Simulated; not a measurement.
# EuPd2As2 (I4/mmm): electronic structure

What is the electronic structure of EuPd2As2 (I4/mmm) at the cell found before?

Computed with an electronic-structure code (DFT PBE+U (U_eff = 6 eV on Eu 4f), scalar-relativistic, plane waves, PAW, unless a step's input says otherwise).

**The experiment to reproduce.**

EuPd$_2$As$_2$, tetragonal ThCr$_2$Si$_2$-type phase ($I4/mmm$)

Q: What are the cell dimensions?

A: Rietveld refinement of room-temperature powder X-ray data from crushed self-flux crystals gives $a = 4.3298 \pm 0.0002$ Å, $c = 10.1700 \pm 0.0003$ Å and a conventional cell volume of $190.66 \pm 0.01$ Å$^3$ [1]. Thermal expansion and zero-point motion make this volume larger than that of a static lattice, by roughly 1%.

Q: Is the structure collapsed?

A: Yes. The interlayer As–As distance along $c$ is 2.498 Å, and the source classes the compound as collapsed tetragonal from this distance and the $c/a$ ratio [1].

Q: How does it order magnetically?

A: Single crystals become antiferromagnetic at 11.0 K, as seen in susceptibility, heat capacity and resistivity [1]. Susceptibility with the field along $c$ shows a second transition at 5.5 K, described as a likely spin reorientation [1]. Between the two transitions, the anisotropy of the susceptibility suggests a planar noncollinear structure [1].

Q: What moment does Eu carry?

A: Curie-Weiss fits between 50 and 350 K give effective moments per Eu of $7.85 \pm 0.01\,\mu_B$ for $H \perp c$ and $7.86 \pm 0.02\,\mu_B$ for $H \parallel c$, consistent with Eu$^{2+}$, $S = 7/2$ [1]. These are paramagnetic effective moments, to be compared with $g\sqrt{S(S+1)}$, roughly $7.9\,\mu_B$, and not with the ordered or calculated spin moment, which for $S = 7/2$ is near $7\,\mu_B$.

Q: What is known of the lattice heat capacity?

A: A Debye fit to single-crystal data from 16 to 300 K gives $216 \pm 2$ K; fitting the resistivity gives a somewhat lower Debye temperature [1]. At 300 K, $C_p$ is about 123 J/mol K, close to the classical limit [1].

Sources

[1] "Physical properties of EuPd2As2 single crystals" (2014, arXiv:1402.3552)

Compared below:

“Physical properties of EuPd2As2 single crystals”, 2014, arxiv:1402.3552 reports, for a powder of EuPd2As2 at 300 K: lattice constant a 4.3298 ± 0.0002 Å; lattice constant c 10.17 ± 0.0003 Å.

The results are compared with them further down.

**1. The structure to begin with**

Symmetry: I4/mmm, No. 139, tetragonal system. The conventional cell has a = 4.397 Å, b = 4.397 Å, c = 10.372 Å, α = 90.00°, β = 90.00°, γ = 90.00°. Around Eu (site symmetry 4/mmm) lie 8 As at 3.36 Å and 8 Pd at 3.40 Å. As (site symmetry 4mm) is surrounded by 1 As at 2.55 Å and 4 Pd at 2.56 Å and 4 Eu at 3.36 Å. Pd (site symmetry -4m2) has 4 As at 2.56 Å as nearest neighbours.

As a file:

```cif
data_structure
_symmetry_space_group_name_H-M 'I4/mmm'
_symmetry_Int_Tables_number 139
_cell_length_a 4.3970
_cell_length_b 4.3970
_cell_length_c 10.3715
_cell_angle_alpha 90.000
_cell_angle_beta 90.000
_cell_angle_gamma 90.000
_cell_volume 200.52
loop_
_atom_site_label
_atom_site_type_symbol
_atom_site_symmetry_multiplicity
_atom_site_Wyckoff_symbol
_atom_site_fract_x
_atom_site_fract_y
_atom_site_fract_z
_atom_site_occupancy
Eu1 Eu 2 a 0.00000 0.00000 0.00000 1
As1 As 4 e 0.00000 0.00000 0.37684 1
Pd1 Pd 4 d 0.50000 0.00000 0.25000 1
```

Starting moments: Eu 7.63, -7.63 μB.

**2. Bands and density of states at the final cell**

input.yaml

```yaml
crystal:
  lattice:
    - [2.1990202023, 2.198051419, -5.1857851561]
    - [2.1990202023, -2.198051419, -5.1857851561]
    - [-8.7958528781, 0.0, 9.65547e-05]
  atoms:
    - { symbol: Eu, position: [0.0, 0.0, 0.0], spin: 7.63 }
    - { symbol: As, position: [-0.3768416891, -0.3768416891, -0.1884358663] }
    - { symbol: As, position: [-0.6231582815, -0.6231582815, -0.3115640681] }
    - { symbol: Pd, position: [-0.2500807604, -0.2500807604, -0.3750395452] }
    - { symbol: Pd, position: [0.2500807494, -0.7499192506, -0.1249604525] }
    - { symbol: Eu, position: [0.0, 0.0, 0.5], spin: -7.63 }
    - { symbol: As, position: [-0.3768417185, -0.3768417185, 0.3115640681] }
    - { symbol: As, position: [-0.6231583109, -0.6231583109, 0.1884358663] }
    - { symbol: Pd, position: [-0.2500807494, -0.2500807494, 0.1249604525] }
    - { symbol: Pd, position: [0.2500807604, -0.7499192396, 0.3750395452] }
basis:
  ecutwfc: 420
  ecutrho_ratio: 4
kpoints:
  mp_grid: { grid: [10, 10, 6] }
  band_path:
    path:
      - [[0.0, 0.0, 0.0], [-0.5, -0.5, 0.0], [-0.70508507, -0.29491493, 0.0]]
      - [[-0.29491493, 0.29491493, 0.0], [0.0, 0.0, 0.0], [0.29496748, 0.29496748, -1.1798088]]
      - [[-0.29494158, -0.29494158, -0.8201912], [-0.5, -0.5, 0.0]]
      - [[0.0, 0.0, 0.0], [-0.5, 0.0, 0.0], [-0.24998705, 0.25001295, -1.0], [1.295e-05, 1.295e-05, -1.0], [0.0, 0.0, 0.0], [1.295e-05, 0.50001295, -1.0], [-0.24998705, 0.25001295, -1.0]]
    npoints: 10
hamiltonian:
  xc: pbe
  hubbard: { sites: [{ species: Eu, l: f, u_eff: 6.0 }] }
scf:
  occupations: { method: gaussian, width: 0.05 }
  lower_state_search: "off"
  n_extra_bands: 53
output:
  forces: true
  stress: true
  eigenvalues: true
  populations: true
  hubbard: { sites: [{ species: Eu, l: f }] }
  dos: { projected: true, de: 0.02, nscf_kmesh: { grid: [15, 15, 9] } }
  bader: false
magnetization:
  spin_polarized: true
checkpoint:
  read: start.run
  write: ck
  compress: false
  write_wavefunctions: false
  write_every: 100000
```

start.run is the folder with the converged state of an earlier run on this cell.

On the command line:

```bash
$ dft run input.yaml --threads 4 --pin off --max-ram 10240MiB --backend cpu --events-out ev --progress --plain --runs-dir out
```

The log of the run:

```text
Warning: RAYON_NUM_THREADS=4 ignored (pool sized by the plan → 4); use --threads N
Eu: projections on atomic orbitals take those of the free atom [Kr 4d10] 4f7 5s2 5p6 5d0 6s2, of charge +0.00 (hamiltonian.pseudopotentials.projection_atoms); the dataset's partial waves leave at most 1.0e-3 of an orbital's norm unspanned inside its sphere
As: projections on atomic orbitals take those of the free atom [Ar] 3d10 4s2 4p3, of charge +0.00 (hamiltonian.pseudopotentials.projection_atoms); the dataset's partial waves leave at most 1.7e-6 of an orbital's norm unspanned inside its sphere
Pd: projections on atomic orbitals take those of the free atom [Ar 3d10] 4s2 4p6 4d10, of charge +0.00 (hamiltonian.pseudopotentials.projection_atoms); the dataset's partial waves leave at most 1.0e-5 of an orbital's norm unspanned inside its sphere
scf.n_extra_bands = 53 over 83 filled bands (N_el = 166.0): the run solves 136 bands
Engine: dft, x86_64-unknown-linux-gnu
Pseudopotentials: kind: paw
Pseudopotential: Eu, paw, valence charge 17, recommended cutoff 420 eV (normal), Eu.paw
Pseudopotential: As, paw, valence charge 15, recommended cutoff 420 eV (normal), As.paw
Pseudopotential: Pd, paw, valence charge 18, recommended cutoff 420 eV (normal), Pd.paw
Functional definition: PBE
  parameter kappa = 0.804
  parameter beta = 0.06672455060314922
  exchange = pbe_x(kappa = kappa, mu = beta*pi^2/3)
  correlation = pbe_c(beta = beta)
Crystal: 10 atoms, lattice volume = 200.520 Å³
Basis set: ecut = 420 eV, 3933 PW (Γ), exchange–correlation on 90×90×120 points (8 copies of the dense FFT grid, shifted against one another)
Bands: 136, of which v1, the nominal top of the filled ones, is band 83 counted from 1 (82 counted from 0)
Symmetry: 4 space group operations
Space group: C2/m (ITA 12), of the structure as read, at distance tolerance 5.9e-5 Å
Magnetic group: BNS 12.63 (UNI 70), of the structure as read, at distance tolerance 5.9e-5 Å
k-points: 172 of 600
Non-local potential: Eu, projectors of the file, l = 0: 3, l = 1: 2, l = 2: 2, l = 3: 3
Non-local potential: As, projectors of the file, l = 0: 2, l = 1: 2, l = 2: 3, l = 3: 1
Non-local potential: Pd, projectors of the file, l = 0: 2, l = 1: 2, l = 2: 2, l = 3: 1
PAW form: soft (Blöchl's): semilocal exchange-correlation on the pseudo side does not see the compensation charge
PAW one-centre angular grid: Eu, 590 points (default); XC on 64 Gauss nodes
PAW one-centre angular grid: As, 590 points (default); XC on 64 Gauss nodes
PAW one-centre angular grid: Pd, 590 points (default); XC on 64 Gauss nodes
Initial density: read from a saved state, or passed on in memory by an earlier SCF of this step, an earlier step, the calling program or the single point that the run made first
Starting moments: Σ|m| = 15.26 μB on 2 of 10 sites; this step starts from the density that it was given
Initial wavefunctions: pseudopotential atomic-orbital guess
Functional: x = pbe(κ = 0.804, μ = 0.2195149727645171), c = pbe(β = 0.06672455060314922)
the translation (0, 0, 0.5) carries every atom to within crystal.symmetry.tolerance of an atom of its element with the starting moment reversed, but both spin channels are solved: the run starts from a saved state that isn't shown to keep it, or this solve from the single point that its walk made first
iter 1 solved again at ethr=1.30e-8 eV; its pass at ethr=3.10e-3 eV (dr2=2.15e-5 eV) is discarded
SCF iter   1: F=—  HF=-64856.295558 eV  |F-HF|=—  |Δ(HF+E_count)|=         —  Δρ=9.62e-8 (↑9.62e-8 ↓9.56e-8)  dr2=1.21e-10  dr2_m=9.79e-13  M=-0.000 μB ∫|m|=14.330 μB  β_m=0.30  ethr=1.30e-8  ⟨swp⟩=4.9  Hψ=380421  notcnv=0  defer=9
eigensolver tolerance schedule: the retry pair's looser diagonalisation over-reported the residual by 178261.40 of it (diagonalisation noise at 2.93 of the residual, at the tolerance the schedule requests for it); recorded, not acted on — ethr = c·dr2/N_el stays at c = 1.0e-1
preconditioner: auto → Kerker (q_TF=auto, 2.644 Å⁻¹)  [metal: Δε(μ)=0.005 eV  Ē_g=14.189 eV  σ=0.050 eV  W_gap=0.06  n_scr=62 (ndim 8)  ℏωp=24.9 eV  f_vac=0.000  D(μ)=3.52/eV (n_scr^D=20)]
spin=Collinear: Kerker preconditioning applied to the charge; magnetization (m = ρ↑ − ρ↓) channel mixes plain (no charge-response kernel on spin).
SCF iter   2: F=-64856.295557 eV  HF=-64856.295557 eV  |F-HF|=0.00e0  |Δ(HF+E_count)|=   1.18e-6  Δρ=5.28e-8 (↑5.24e-8 ↓5.28e-8)  dr2=9.10e-12  dr2_m=1.63e-12  M=-0.000 μB ∫|m|=14.330 μB  ethr=1.00e-12  ⟨swp⟩=9.2  Hψ=182966  notcnv=0
SCF 1 converged in 2 iterations: F = -64856.295557 eV  dr2 = 9.10e-12
NSCF: frozen V_eff on 114 k-points
the translation (0, 0, 0.5) carries every atom to within crystal.symmetry.tolerance of an atom of its element with the starting moment reversed, but both spin channels are solved: the SCF whose density it solves on was not solved under it
NSCF: frozen V_eff on 544 k-points
the translation (0, 0, 0.5) carries every atom to within crystal.symmetry.tolerance of an atom of its element with the starting moment reversed, but both spin channels are solved: the SCF whose density it solves on was not solved under it
SCF converged after 2 iterations
Magnetization: -0.0000 μB (83.0000 up, 83.0000 down)
Absolute magnetization: 14.3328 μB (∫|ρ↑−ρ↓|, with the PAW one-centre terms)
Spin contamination: 7.0342 ħ² per cell (⟨S²⟩ above its minimum at these occupations)
Per-site moments (μB) at R_I (Å): [(6.937202519443529, 1.3865006389544505), (-0.0021526425207035074, 1.0538046689396858), (0.0021526364511420854, 1.0538046689396858), (0.0050489066448543354, 1.056789163485587), (-0.0050489172755120776, 1.0567891179683147), (-6.937202599573596, 1.3865008075641234), (0.002152636451141182, 1.0538046689396856), (-0.002152642520703644, 1.0538046689396856), (-0.0050489172755128035, 1.0567891179683144), (0.005048906644854953, 1.0567891634855868)]
Free energy (F): -64856.295557 eV
Harris-Foulkes:  -64856.295557 eV  (|F-HF|=0.00e0)
Internal energy: -64856.291160 eV  (E = F + TS)
E sigma→0 (E₀):  -64856.293358 eV
Entropy (-TS):   -0.004397 eV (-0.440 meV/atom)
Fermi energy:    14.503817 eV
--- Per-component energies (eV) ---
  E_band       = -1576.757015
  E_kinetic    = 3174.735657
  E_local      = -19026.428021  (includes V_loc(G=0)·N_el)
  E_nonlocal   = -849.308830
  E_hartree    = 8795.916032
  E_xc         = -1347.441742
  E_vxc        = -1571.684966  (∫ρ·V_xc dr)
  E_hubbard    = 0.272588  (on-site DFT+U / exact-exchange correction)
  E_vhub       = -41.325323  (the Hubbard potential's part of the band-sum identity)
  E_paw        = -35131.458486  (= ΣΔE_a)
  E_vpaw       = -854.578789  (= ΣTr[D̂ρ^β])
  E_aug_tail   = 0.000877  (compensation charges beyond the density's cutoff)
  E_ewald      = -20472.579235
  E_smearing   = -0.004397  (= −TS)
  E_closure    = 0.000000  (closes the sum)
  Σ components = -64856.295557   (vs F -64856.295557, Δ=0.00e0)
--- Forces (eV/Å), atoms counted from 1 ---
  atom   1  Eu     0.00000000     0.00000000     0.00000000
  atom   2  As     0.00051519     0.00000000    -0.00121567
  atom   3  As    -0.00051208    -0.00000000     0.00121773
  atom   4  Pd     0.00001722     0.00000000     0.00196665
  atom   5  Pd    -0.00001589    -0.00000000    -0.00196671
  atom   6  Eu    -0.00000000     0.00000000     0.00000000
  atom   7  As     0.00051208     0.00000000    -0.00121773
  atom   8  As    -0.00051519    -0.00000000     0.00121567
  atom   9  Pd     0.00001589     0.00000000     0.00196671
  atom  10  Pd    -0.00001722    -0.00000000    -0.00196665
  max |Σ_I F_I| component: 8.67e-19 eV/Å
--- Stress (GPa, compression-positive) ---
        0.018608       0.000000       0.000303
        0.000000       0.032308       0.000000
        0.000303       0.000000       0.006538
  P = ⅓ Tr σ = 0.0192 GPa (0.192 kbar)
--- Band table (eV; the first three rows and the last of 344) ---
  k-point 0 ↑: bands = ["-69.9932", "-69.9897", "-69.9873", "-69.9842", "-35.7679", "-35.7670", "-35.7658", "-35.7598", "-35.7573", "-35.7521", "-35.7416", "-35.7411", "-35.7407", "-35.7403", "-35.7142", "-35.7140", "-25.8240", "-22.6895", "-21.5498", "-21.5498", "-21.5033", "-21.5027", "-21.5026", "-21.5025", "-21.4769", "-21.4761", "-21.4761", "-21.4760", "-21.4688", "-21.4688", "-21.4290", "-21.4287", "-21.4271", "-21.4262", "-21.4250", "-21.4248", "-21.4219", "-21.4216", "-4.7598", "-4.7005", "-4.6907", "-2.4621", "-2.3832", "-2.3499", "1.7152", "2.4188", "3.9138", "4.1798", "8.2715", "9.2017", "9.3819", "9.7542", "9.7551", "9.8840", "10.3707", "10.4257", "10.4790", "10.8927", "10.9469", "11.2008", "11.2013", "11.3871", "11.4652", "11.5254", "11.5412", "11.7430", "11.9158", "12.0903", "12.3685", "12.5409", "12.5603", "12.5980", "12.6269", "12.6337", "12.6567", "12.6629", "12.7776", "13.0575", "13.0598", "13.2050", "13.9044", "15.0295", "15.0494", "15.1245", "15.1443", "15.6011", "15.8790", "16.2859", "17.0926", "17.8015", "17.9602", "18.3838", "18.5363", "18.6245", "18.7395", "19.0378", "19.6322", "20.4166", "20.4638", "20.4952", "20.8717", "20.9511", "21.7812", "21.7941", "22.7860", "22.9452", "23.1121", "23.2310", "23.2328", "23.2379", "23.2860", "23.3336", "23.4415", "23.4489", "23.5638", "23.5928", "24.1267", "24.3942", "24.9327", "24.9647", "25.2162", "25.2936", "25.5403", "26.2979", "27.0070", "27.1534", "27.2304", "27.2373", "27.5259", "27.7695", "28.4276", "28.5761", "28.7456", "29.5429", "31.0631", "31.3247"]
[... 3 lines left out ...]
Occupation matrices written to <dir>
--- Löwdin populations: 10 sites ---
  site symbol       q [e]    m [muB]
     0     Eu     17.1763     7.1018
     1     As     15.4172    -0.0055
     2     As     15.4172     0.0055
     3     Pd     17.2933     0.0050
     4     Pd     17.2933    -0.0050
     5     Eu     17.1763    -7.1018
     6     As     15.4172     0.0055
     7     As     15.4172    -0.0055
     8     Pd     17.2933    -0.0050
     9     Pd     17.2933     0.0050
  spilling = 0.004851 (of n_electrons = 166.000000)
--- Occupation matrices: 2 shells (run DFT+U table (all-electron-ortho-atomic); ε = 1.10e-4) ---
  Eu0 f_4F: site group C2h (2/m)
  Eu0 f_4F up     Tr n = 6.9664  λ = 0.992 0.994 0.994 0.994 0.996 0.998 0.998  [xyz 1.00 Au(1.00) | 2× y(3x2-y2) 0.33 Au(0.50) | z(x2-y2) 1.00 Bu(1.00) | z3 1.00 Bu(1.00) | yz2 0.65 Au(1.00) | xz2 0.62 Bu(1.00)]
  Eu0 f_4F dn     Tr n = 0.0120  λ = 0.001 0.001 0.002 0.002 0.002 0.002 0.002  [2× y(3x2-y2) 0.40 Au(0.50) | z3 1.00 Bu(1.00) | 4× xyz 0.25 Au(0.50)]
  Eu5 f_4F: site group C2h (2/m)
  Eu5 f_4F up     Tr n = 0.0120  λ = 0.001 0.001 0.002 0.002 0.002 0.002 0.002  [2× y(3x2-y2) 0.40 Au(0.50) | z3 1.00 Bu(1.00) | 4× xyz 0.25 Au(0.50)]
  Eu5 f_4F dn     Tr n = 6.9664  λ = 0.992 0.994 0.994 0.994 0.996 0.998 0.998  [xyz 1.00 Au(1.00) | 2× y(3x2-y2) 0.33 Au(0.50) | z(x2-y2) 1.00 Bu(1.00) | z3 1.00 Bu(1.00) | yz2 0.65 Au(1.00) | xz2 0.62 Bu(1.00)]
  Tr n, λ and their labels are of the run-group-symmetrised matrices; stabiliser: 8 of 16 elements of G0×{1,Θ} (closed), max defect 1.4e-8 at τ = 2.3e-5
```

Wall time 5.1 min (4 threads of Intel Xeon 6975P-C (Granite Rapids), shared host); peak memory 8.1 GiB.

Result: volume 20.052 Å³/atom, pressure 0.02 GPa, no gap, moments in the atoms' spheres Eu 6.94, -6.94 μB.

Band energies at the corners of the path (eV from the Fermi level), the three nearest on each side:

| point | filled | empty |
| --- | --- | --- |
| Γ ↑ | -1.44 -1.30 -0.60 | 0.53 0.55 0.62 |
| X ↑ | -1.30 -0.60 -0.23 | 0.52 0.59 1.08 |
| F2 ↑ | -0.76 -0.60 -0.43 | 0.70 1.59 2.23 |
| Σ0 ↑ | -0.76 -0.60 -0.43 | 0.70 1.59 2.23 |
| Y0 ↑ | -0.76 -0.60 -0.43 | 0.79 1.30 1.35 |
| U0 ↑ | -0.76 -0.60 -0.43 | 0.79 1.30 1.35 |
| R ↑ | -1.03 -0.80 -0.60 | 0.55 0.92 1.09 |
| W ↑ | -0.86 -0.64 -0.51 | 0.59 1.14 2.48 |
| S ↑ | -1.44 -1.30 -0.60 | 0.53 0.55 0.62 |
| T ↑ | -1.03 -0.80 -0.60 | 0.55 0.92 1.09 |
| Γ ↓ | -1.44 -1.30 -0.60 | 0.53 0.55 0.62 |
| X ↓ | -1.30 -0.60 -0.23 | 0.52 0.59 1.08 |
| F2 ↓ | -0.76 -0.60 -0.43 | 0.70 1.59 2.23 |
| Σ0 ↓ | -0.76 -0.60 -0.43 | 0.70 1.59 2.23 |
| Y0 ↓ | -0.76 -0.60 -0.43 | 0.79 1.30 1.35 |
| U0 ↓ | -0.76 -0.60 -0.43 | 0.79 1.30 1.35 |
| R ↓ | -1.03 -0.80 -0.60 | 0.55 0.92 1.09 |
| W ↓ | -0.86 -0.64 -0.51 | 0.59 1.14 2.48 |
| S ↓ | -1.44 -1.30 -0.60 | 0.53 0.55 0.62 |
| T ↓ | -1.03 -0.80 -0.60 | 0.55 0.92 1.09 |

Bands that cross the Fermi level on the path (counted from 0), with the number of crossings: 81 ↑: 11, 82 ↑: 7, 83 ↑: 9, 84 ↑: 2, 81 ↓: 11, 82 ↓: 7, 83 ↓: 9, 84 ↓: 2.

The density of states, summed over windows 1 eV wide (Fermi level at zero):

| from | to | up | down | Pd 4d | As 4p | Eu 5d | Eu 4f |
| --- | --- | --- | --- | --- | --- | --- | --- |
| -7 | -6 | 0.03 | 0.03 | 0.02 | 0.04 | 0.01 | 0.00 |
| -6 | -5 | 2.72 | 2.72 | 1.69 | 3.00 | 0.29 | 0.02 |
| -5 | -4 | 4.93 | 4.93 | 4.81 | 4.29 | 0.40 | 0.05 |
| -4 | -3 | 6.58 | 6.58 | 10.08 | 2.16 | 0.38 | 0.14 |
| -3 | -2 | 7.79 | 7.79 | 13.14 | 0.93 | 0.31 | 0.76 |
| -2 | -1 | 9.10 | 9.10 | 3.12 | 1.37 | 0.37 | 12.87 |
| -1 | 0 | 3.73 | 3.73 | 3.70 | 2.28 | 0.89 | 0.11 |
| 0 | 1 | 1.68 | 1.68 | 0.95 | 1.45 | 0.57 | 0.04 |
| 1 | 2 | 1.92 | 1.92 | 0.56 | 1.59 | 1.03 | 0.02 |
| 2 | 3 | 1.62 | 1.62 | 0.27 | 0.73 | 1.21 | 0.01 |
| 3 | 4 | 3.41 | 3.41 | 0.35 | 1.07 | 3.52 | 0.02 |
| 4 | 5 | 4.21 | 4.21 | 0.27 | 1.52 | 4.33 | 0.04 |
| 5 | 6 | 3.70 | 3.70 | 0.17 | 1.18 | 3.24 | 0.06 |

The projection uses the shells of the potentials' files: it has no valence p orbitals on Eu, Pd, so such weight is missing from the shares.

The shells' filling, with natural orbitals sorted by occupation:

| shell | channel | electrons | over 0.8 | 0.2 to 0.8 | under 0.2 |
| --- | --- | --- | --- | --- | --- |
| Eu 4f (atom 1) | up | 6.97 | 7 | 0 | 0 |
| Eu 4f (atom 1) | down | 0.01 | 0 | 0 | 7 |
| Eu 4f (atom 6) | up | 0.01 | 0 | 0 | 7 |
| Eu 4f (atom 6) | down | 6.97 | 7 | 0 | 0 |

Spin moments on the atoms, as numbers (put along z; the direction is arbitrary without spin–orbit coupling):

| atom | x (μB) | y (μB) | z (μB) |
| --- | --- | --- | --- |
| Eu1 | 0.00 | 0.00 | 6.94 |
| Eu6 | 0.00 | 0.00 | -6.94 |

**3. Results**

| quantity | value |
| --- | --- |
| pressure | 0.02 GPa |
| gap | none (metal) |
| states at the Fermi level | 4.0 per eV per cell |
| spin moments in spheres | Eu 6.94, -6.94 μB |

**Reading.** Only this one magnetic order is considered here. There is no gap at this level of theory; the largest share of the states at the Fermi level is As 4p (40 % of the projected weight, then Pd 4d with 36 %). Measured lattice constant a of EuPd2As2: 4.3298 Å (300 K; powder; “Physical properties of EuPd2As2 single crystals”, 2014, arxiv:1402.3552). This calculation gives 4.397 Å (+1.6 %). The calculation is for 0 K without zero-point motion. Measured lattice constant c of EuPd2As2: 10.17 Å (300 K; powder; “Physical properties of EuPd2As2 single crystals”, 2014, arxiv:1402.3552). This calculation gives 10.372 Å (+2.0 %). Open d and f shells can converge to several self-consistent states; these numbers belong to the ones reached here. Spin–orbit coupling is left out, though the cell holds Eu; it splits the 4f levels.
